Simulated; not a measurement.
**C₅H₅Cl₂FTi: one molecule under many settings**

How do the results and run time of C₅H₅Cl₂FTi respond when the settings are drawn wide?

The runs use an electronic-structure code, Gaussian basis; the settings change from run to run.

## Step 1: The relaxed structure

The structure was relaxed beforehand with PBE0-D4 in a triple-zeta def2 set.

SMILES `[F][Ti]1234([Cl])([Cl])[C@H]5[C@@H]1[C@@H]2[C@@H]3[C@H]54`, 14 atoms, charge 0, spin multiplicity 1.

Atoms are counted from 1 here; the program's logs count them from 0.

Bond lengths: F1–Ti2 1.763 Å, Ti2–Cl3 2.218 Å, Ti2–Cl4 2.218 Å, Ti2–C5 2.340 Å, Ti2–C6 2.356 Å, Ti2–C7 2.360 Å, Ti2–C8 2.356 Å, Ti2–C9 2.341 Å, C5–C6 1.410 Å, C5–C9 1.410 Å, C5–H10 1.080 Å, C6–C7 1.410 Å, C6–H11 1.078 Å, C7–C8 1.411 Å, C7–H12 1.080 Å, C8–C9 1.410 Å, C8–H13 1.078 Å, C9–H14 1.080 Å. Angles: F1–Ti2–Cl3 104.3°, F1–Ti2–Cl4 104.3°, F1–Ti2–C5 87.9°, F1–Ti2–C6 119.5°, F1–Ti2–C7 143.8°, F1–Ti2–C8 118.4°, F1–Ti2–C9 87.3°, Cl3–Ti2–Cl4 104.0°, Cl3–Ti2–C5 142.0°, Cl3–Ti2–C6 131.8°, Cl3–Ti2–C7 97.2°, Cl3–Ti2–C8 84.9°, Cl3–Ti2–C9 108.6°, Cl4–Ti2–C5 107.6°, Cl4–Ti2–C6 84.8°, Cl4–Ti2–C7 98.2°, Cl4–Ti2–C8 132.8°, Cl4–Ti2–C9 141.4° and more.

## Step 2: r2SCAN50/cc-pVDZ

This run has D4 dispersion.

The input, in.yaml:

```yaml
crystal:
  periodic: [false, false, false]
  atoms:
    - {symbol: F, position_ang: [-2.287097, -1.037446, -0.398825]}
    - {symbol: Ti, position_ang: [-1.190740, 0.136730, 0.326742]}
    - {symbol: Cl, position_ang: [-1.562673, -0.040971, 2.506348]}
    - {symbol: Cl, position_ang: [-2.064368, 2.103783, -0.209875]}
    - {symbol: C, position_ang: [0.364931, -0.420452, -1.330239]}
    - {symbol: C, position_ang: [0.684707, 0.880363, -0.890015]}
    - {symbol: C, position_ang: [1.069351, 0.800580, 0.464225]}
    - {symbol: C, position_ang: [0.998321, -0.552408, 0.857416]}
    - {symbol: C, position_ang: [0.560046, -1.306200, -0.250083]}
    - {symbol: H, position_ang: [-0.024918, -0.684679, -2.301925]}
    - {symbol: H, position_ang: [0.598175, 1.784690, -1.470973]}
    - {symbol: H, position_ang: [1.316921, 1.634668, 1.103826]}
    - {symbol: H, position_ang: [1.193422, -0.934569, 1.846756]}
    - {symbol: H, position_ang: [0.343913, -2.364090, -0.253368]}
basis:
  gaussian: {orbitals: cc-pVDZ}
hamiltonian: {xc: {name: r2SCAN50}, dispersion: d4}
output: {forces: true}
```

The run is started by

```
$ dft run in.yaml --threads 2 --pin off --events-out ev --progress --plain --max-ram 32768MiB --backend cpu
```

Standard output, cut to the lines that bear on the results:

```text
Functional definition: r2SCAN50
  name "r2SCAN50"
  cite "Bursch, Neugebauer, Ehlert & Grimme, J. Chem. Phys. 156, 134105 (2022) doi:10.1063/5.0086040"
  cite "Furness, Kaplan, Ning, Perdew & Sun, J. Phys. Chem. Lett. 11, 8208 (2020) doi:10.1021/acs.jpclett.0c02405"
  cite "Furness, Kaplan, Ning, Perdew & Sun, J. Phys. Chem. Lett. 11, 9248 (2020) doi:10.1021/acs.jpclett.0c03077"
  parent r2scan
[...]
1855 factors; integrals over basis functions are off by at most 8.8e-4 eV
[...]
mean field -56141.29379509 eV, -2063.1544930339 hartree, gradient 6.7e-5 eV, S^2 0.000000; 0 other end points of the search recorded, 0 dependent functions left out
[...]
reference -56141.29381414 eV, -2063.1544937338 hartree; 50, 50 occupied and 138, 138 virtual orbitals, 1855 factors
Total energy: -56141.46052712 eV, -2063.1606203228 hartree
Atom 0 at    -2.287097    -1.037446    -0.398825 Å, force     0.239400     0.265216     0.165441 eV/Å
Atom 1 at    -1.190740     0.136730     0.326742 Å, force     0.252505    -0.250658    -0.243941 eV/Å
Atom 2 at    -1.562673    -0.040971     2.506348 Å, force     0.019157     0.018892    -0.138716 eV/Å
Atom 3 at    -2.064368     2.103783    -0.209875 Å, force     0.050855    -0.124040     0.041710 eV/Å
Atom 4 at     0.364931    -0.420452    -1.330239 Å, force    -0.052061     0.059318     0.261609 eV/Å
Atom 5 at     0.684707     0.880363    -0.890015 Å, force    -0.073159    -0.186052     0.162621 eV/Å
Atom 6 at     1.069351     0.800580     0.464225 Å, force    -0.191908    -0.149406    -0.090980 eV/Å
Atom 7 at     0.998321    -0.552408     0.857416 Å, force    -0.141054     0.101259    -0.193283 eV/Å
Atom 8 at     0.560046    -1.306200    -0.250083 Å, force    -0.091664     0.253311     0.023346 eV/Å
Atom 9 at    -0.024918    -0.684679    -2.301925 Å, force    -0.008705    -0.005892    -0.008414 eV/Å
Atom 10 at     0.598175     1.784690    -1.470973 Å, force    -0.002296     0.020961    -0.009353 eV/Å
Atom 11 at     1.316921     1.634668     1.103826 Å, force     0.003291     0.013312     0.010347 eV/Å
Atom 12 at     1.193422    -0.934569     1.846756 Å, force     0.003112    -0.005485     0.022283 eV/Å
Atom 13 at     0.343913    -2.364090    -0.253368 Å, force    -0.007471    -0.010736    -0.002669 eV/Å
Dipole moment:     0.987244    -0.169337    -0.315124 e Å
```

It took 30 s on 2 threads of AMD EPYC 7R13, shared host; peak memory 0.81 GiB.

Largest force 0.431 eV/Å, dipole 5.04 D.

## Step 3: wB97M-V/def2-TZVPD

This run has density fitting with def2-universal-jkfit, high accuracy.

in.yaml, as its differences from that of step 2:

```diff
@@ -18,4 +18,5 @@
 basis:
-  gaussian: {orbitals: cc-pVDZ}
-hamiltonian: {xc: {name: r2SCAN50}, dispersion: d4}
+  gaussian: {orbitals: def2-TZVPD, fitting: {mean_field: def2-universal-jkfit}}
+hamiltonian: {xc: {name: wB97M-V}}
+accuracy: high
 output: {forces: true}
```

The run is started by

```
$ dft run in.yaml --threads 2 --pin off --events-out ev --progress --plain --max-ram 32768MiB --backend cuda --devices 0, --max-vram 18GiB
```

Standard output, cut to the lines that bear on the results:

```text
Functional definition: wB97M-V
  name "wB97M-V"
  cite "Mardirossian & Head-Gordon, J. Chem. Phys. 144, 214110 (2016) doi:10.1063/1.4952647"
  cite "Becke, J. Chem. Phys. 107, 8554 (1997) doi:10.1063/1.475007"
  cite "Vydrov & Van Voorhis, J. Chem. Phys. 133, 244103 (2010) doi:10.1063/1.3521275"
  # Of w^i u^j: cxij and so on, Table III.
[...]
  gx(w, u) = 1 - cx + cx01*u + cx10*w
  gss(w, u) = css00 + css04*u^4 + css10*w + css20*w^2 + css43*w^4*u^3
  gos(w, u) = cos00 + cos10*w + (cos20 + cos21*u)*w^2 + (cos60 + cos61*u)*w^6
[...]
      + integral(e_c_pw_mod_opposite_spin*gos(b97_w_opposite, b97_u_opposite)) + vv10(b, c)
1062 factors; integrals over basis functions are off by at most 1.6e0 eV
1062 factors; integrals over basis functions are off by at most 6.6e-5 eV
[...]
Atom 4 at     0.364931    -0.420452    -1.330239 Å, force    -0.075077    -0.036402    -0.105633 eV/Å
Atom 5 at     0.684707     0.880363    -0.890015 Å, force    -0.005255     0.111606    -0.066626 eV/Å
Atom 6 at     1.069351     0.800580     0.464225 Å, force    -0.005622     0.100372     0.080281 eV/Å
Atom 7 at     0.998321    -0.552408     0.857416 Å, force     0.024396    -0.044968     0.118976 eV/Å
Atom 8 at     0.560046    -1.306200    -0.250083 Å, force    -0.053441    -0.123368    -0.000031 eV/Å
Atom 9 at    -0.024918    -0.684679    -2.301925 Å, force     0.026191     0.013423     0.046522 eV/Å
Atom 10 at     0.598175     1.784690    -1.470973 Å, force     0.006460    -0.046490     0.032019 eV/Å
Atom 11 at     1.316921     1.634668     1.103826 Å, force    -0.003012    -0.040699    -0.032720 eV/Å
Atom 12 at     1.193422    -0.934569     1.846756 Å, force    -0.008647     0.021828    -0.051447 eV/Å
Atom 13 at     0.343913    -2.364090    -0.253368 Å, force     0.017785     0.052198    -0.001066 eV/Å
Dipole moment:     0.851967    -0.169577    -0.290612 e Å
```

Wall time 27 s (1 × H100 (card shared with other runs) with 2 threads of AMD EPYC 7R13, shared host); peak host memory 1.5 GiB.

Largest force 0.232 eV/Å, dipole 4.40 D.

## Step 4: HSE06/def2-mTZVPP

Set apart from the defaults: D3(BJ) with three-body dispersion, the search for lower states set to full.

in.yaml, as its differences from that of step 3:

```diff
@@ -18,5 +18,5 @@
 basis:
-  gaussian: {orbitals: def2-TZVPD, fitting: {mean_field: def2-universal-jkfit}}
-hamiltonian: {xc: {name: wB97M-V}}
-accuracy: high
+  gaussian: {orbitals: def2-mTZVPP}
+hamiltonian: {xc: {name: HSE06}, dispersion: d3bjatm}
+scf: {lower_state_search: full}
 output: {forces: true}
```

The run is started by

```
$ dft run in.yaml --threads 2 --pin off --events-out ev --progress --plain --max-ram 32768MiB --backend cpu
```

Standard output, cut to the lines that bear on the results:

```text
Functional definition: HSE06
  name "HSE06"
  cite "Heyd, Scuseria & Ernzerhof, J. Chem. Phys. 118, 8207 (2003) doi:10.1063/1.1564060"
  cite "Krukau, Vydrov, Izmaylov & Scuseria, J. Chem. Phys. 125, 224106 (2006) doi:10.1063/1.2404663"
  cite "Heyd & Scuseria, J. Chem. Phys. 120, 7274 (2004) doi:10.1063/1.1668634"
  cite "Ernzerhof & Perdew, J. Chem. Phys. 109, 3313 (1998) doi:10.1063/1.476928"
  cite "Perdew, Burke & Ernzerhof, Phys. Rev. Lett. 77, 3865 (1996) doi:10.1103/PhysRevLett.77.3865"
  parent pbe
[...]
  # The whole range is PBE's own exchange, as in plane waves. The composition of these papers is wPBEh.
[...]
2147 factors; integrals over basis functions are off by at most 1.1e-3 eV
139 factors; integrals over basis functions are off by at most 2.1e-7 eV
[...]
Atom 4 at     0.364931    -0.420452    -1.330239 Å, force     0.015987    -0.019633    -0.054324 eV/Å
Atom 5 at     0.684707     0.880363    -0.890015 Å, force     0.048156     0.031984    -0.040991 eV/Å
Atom 6 at     1.069351     0.800580     0.464225 Å, force     0.037753     0.031916     0.018924 eV/Å
Atom 7 at     0.998321    -0.552408     0.857416 Å, force     0.058359    -0.024766     0.026924 eV/Å
Atom 8 at     0.560046    -1.306200    -0.250083 Å, force     0.023738    -0.054704    -0.012760 eV/Å
Atom 9 at    -0.024918    -0.684679    -2.301925 Å, force    -0.006167    -0.007929    -0.024536 eV/Å
Atom 10 at     0.598175     1.784690    -1.470973 Å, force     0.001441     0.025289    -0.014459 eV/Å
Atom 11 at     1.316921     1.634668     1.103826 Å, force     0.013449     0.020099     0.014275 eV/Å
Atom 12 at     1.193422    -0.934569     1.846756 Å, force     0.008744    -0.008274     0.026741 eV/Å
Atom 13 at     0.343913    -2.364090    -0.253368 Å, force    -0.002209    -0.026441    -0.002507 eV/Å
Dipole moment:     0.830848    -0.158549    -0.277955 e Å
```

Wall time 44 s (2 threads of AMD EPYC 7R13, shared host); peak memory 1 GiB.

Largest force 0.254 eV/Å, dipole 4.28 D.

## Step 5: BLYP/6-31G

Set apart from the defaults: high accuracy.

in.yaml, as its differences from that of step 4:

```diff
@@ -18,5 +18,5 @@
 basis:
-  gaussian: {orbitals: def2-mTZVPP}
-hamiltonian: {xc: {name: HSE06}, dispersion: d3bjatm}
-scf: {lower_state_search: full}
+  gaussian: {orbitals: 6-31G}
+hamiltonian: {xc: {name: BLYP}}
+accuracy: high
 output: {forces: true}
```

Launched as before.

Standard output, cut to the lines that bear on the results:

```text
Functional definition: BLYP
  name "BLYP"
  cite "Becke, Phys. Rev. A 38, 3098 (1988) doi:10.1103/PhysRevA.38.3098"
  cite "Lee, Yang & Parr, Phys. Rev. B 37, 785 (1988) doi:10.1103/PhysRevB.37.785"
[...]
3124 factors; integrals over basis functions are off by at most 4.2e-9 eV
[...]
mean field -56143.29476033 eV, -2063.2280271500 hartree, gradient 1.7e-8 eV, S^2 0.000000; 0 other end points of the search recorded, 0 dependent functions left out
[...]
reference -56143.29483165 eV, -2063.2280297709 hartree; 50, 50 occupied and 69, 69 virtual orbitals, 3124 factors
Total energy: -56143.29483165 eV, -2063.2280297709 hartree
Atom 0 at    -2.287097    -1.037446    -0.398825 Å, force    -0.797748    -0.778657    -0.467490 eV/Å
Atom 1 at    -1.190740     0.136730     0.326742 Å, force     0.125429     0.204751     0.137583 eV/Å
[...]
Atom 4 at     0.364931    -0.420452    -1.330239 Å, force    -0.158352    -0.348752    -1.229048 eV/Å
Atom 5 at     0.684707     0.880363    -0.890015 Å, force     0.196225     1.004840    -0.779345 eV/Å
Atom 6 at     1.069351     0.800580     0.464225 Å, force     0.575670     0.925251     0.658178 eV/Å
Atom 7 at     0.998321    -0.552408     0.857416 Å, force     0.523600    -0.500777     1.062210 eV/Å
Atom 8 at     0.560046    -1.306200    -0.250083 Å, force     0.051561    -1.286023    -0.092047 eV/Å
Atom 9 at    -0.024918    -0.684679    -2.301925 Å, force    -0.028235    -0.073359    -0.259016 eV/Å
Atom 10 at     0.598175     1.784690    -1.470973 Å, force     0.049718     0.203684    -0.157351 eV/Å
Atom 11 at     1.316921     1.634668     1.103826 Å, force     0.136034     0.195865     0.136221 eV/Å
Atom 12 at     1.193422    -0.934569     1.846756 Å, force     0.116042    -0.100024     0.213032 eV/Å
Atom 13 at     0.343913    -2.364090    -0.253368 Å, force     0.014235    -0.269137    -0.019943 eV/Å
Dipole moment:     0.835722    -0.212331    -0.321313 e Å
```

It took 31 s on 2 threads of AMD EPYC 7R13, shared host; peak memory 0.51 GiB.

Largest force 1.290 eV/Å, dipole 4.42 D.

(Continued in part 2 of 2.)
